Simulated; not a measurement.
**(Cl)2Al-O-SiH3 (AlCl₂H₃OSi): reading failed and doubtful runs**

2 inputs were typed for (Cl)2Al-O-SiH3 (AlCl₂H₃OSi). Each is run as it stands; the log then has to tell whether the result can be used.

Program: an electronic-structure code, Gaussian basis. Level of theory: the settings change from run to run. These are calculated values, not measurements.

## 1. The molecule

The structure was relaxed beforehand with r2SCAN-D4/def2-SVP.

8 atoms, charge 0, spin multiplicity 1.

Atoms are counted from 1 here; the program's logs count them from 0.

Bond lengths: Al1–Cl2 2.084 Å, Al1–Cl3 2.084 Å, Al1–O4 1.676 Å, O4–Si5 1.655 Å, Si5–H6 1.492 Å, Si5–H7 1.492 Å, Si5–H8 1.492 Å. Angles: Cl2–Al1–Cl3 119.3°, Cl2–Al1–O4 120.3°, Cl3–Al1–O4 120.4°, Al1–O4–Si5 179.2°, O4–Si5–H6 109.7°, O4–Si5–H7 110.0°, O4–Si5–H8 109.7°, H6–Si5–H7 109.1°, H6–Si5–H8 109.3°, H7–Si5–H8 109.1°.

## 2. Try 1

File in.yaml:

```yaml
crystal:
  periodic: [false, false, false]
  atoms:
    - {symbol: Al, position_ang: [0.221070, -0.674242, -1.655398]}
    - {symbol: Cl, position_ang: [0.860530, 0.539229, -3.224655]}
    - {symbol: Cl, position_ang: [-0.166876, -2.689658, -2.018823]}
    - {symbol: O, position_ang: [0.021448, -0.035765, -0.118353]}
    - {symbol: Si, position_ang: [-0.186683, 0.574881, 1.405631]}
    - {symbol: H, position_ang: [-1.100797, 1.752938, 1.355426]}
    - {symbol: H, position_ang: [-0.780383, -0.465639, 2.295072]}
    - {symbol: H, position_ang: [1.131691, 0.998256, 1.961110]}
basis:
  gaussian: {orbitals: aug-cc-pVDZ, fitting: {mean_field: def2-universal-jkfit}}
hamiltonian: {xc: {name: HF}}
correlation: {method: mp2, frozen_orbitals: {Al: 9}}
scf: {omitted_lower_state_checks: [starts]}
output: {forces: true}
```

Started as:

```console
> dft run in.yaml --threads 4 --pin off --events-out ev --progress --plain --max-ram 3916MiB
```

The log of the run:

```text
Functional definition: HF
  name "HF"
  cite "Fock, Z. Phys. 61, 126 (1930) doi:10.1007/BF01340294"
  parent pbe
  exchange = exact_x
  correlation = 0
these checks for a lower state are left out or cut short: starts
Error: "frozen_orbitals" has no count for Cl
```

Run time: 0.05 s. Hardware: 4 threads of Arm Neoverse V2, shared host.

What is wrong: Refused before any calculation. Frozen orbitals are typed for one element alone, and the program wants a count for each. Fix: leave frozen_orbitals out, or give every element a count that its core really has.

## 3. Try 2

File in.yaml:

```yaml
crystal:
  periodic: [false, false, false]
  atoms:
    - {symbol: Al, position_ang: [0.221070, -0.674242, -1.655398]}
    - {symbol: Cl, position_ang: [0.860530, 0.539229, -3.224655]}
    - {symbol: Cl, position_ang: [-0.166876, -2.689658, -2.018823]}
    - {symbol: O, position_ang: [0.021448, -0.035765, -0.118353]}
    - {symbol: Si, position_ang: [-0.186683, 0.574881, 1.405631]}
    - {symbol: H, position_ang: [-1.100797, 1.752938, 1.355426]}
    - {symbol: H, position_ang: [-0.780383, -0.465639, 2.295072]}
    - {symbol: H, position_ang: [1.131691, 0.998256, 1.961110]}
basis:
  gaussian: {orbitals: "6-311G**"}
hamiltonian: {xc: {name: PBE}, dispersion: d3bj}
scf: {lower_state_search: off}
output: {forces: true}
```

Launched as before.

The log of the run:

```text
Error: <dir> can't be read: No such file or directory (os error 2)
```

It took 0.05 s on 4 threads of Arm Neoverse V2, shared host.

What is wrong: The run ended at the input check. The line that matters: «<dir> can't be read: No such file or directory (os error 2)» No basis of that name is known. The cure: name a listed orbital basis.

## 4. How the tries ended

| try | level | ended | cause | time |
| --- | --- | --- | --- | --- |
| 1 | MP2/aug-cc-pVDZ | refused | frozen orbitals are typed for one element alone, and the program wants a count for each | 0.05 s |
| 2 | PBE/6-311G** | refused | no basis of that name is known | 0.05 s |

2 refused. A refusal costs next to no computing time.
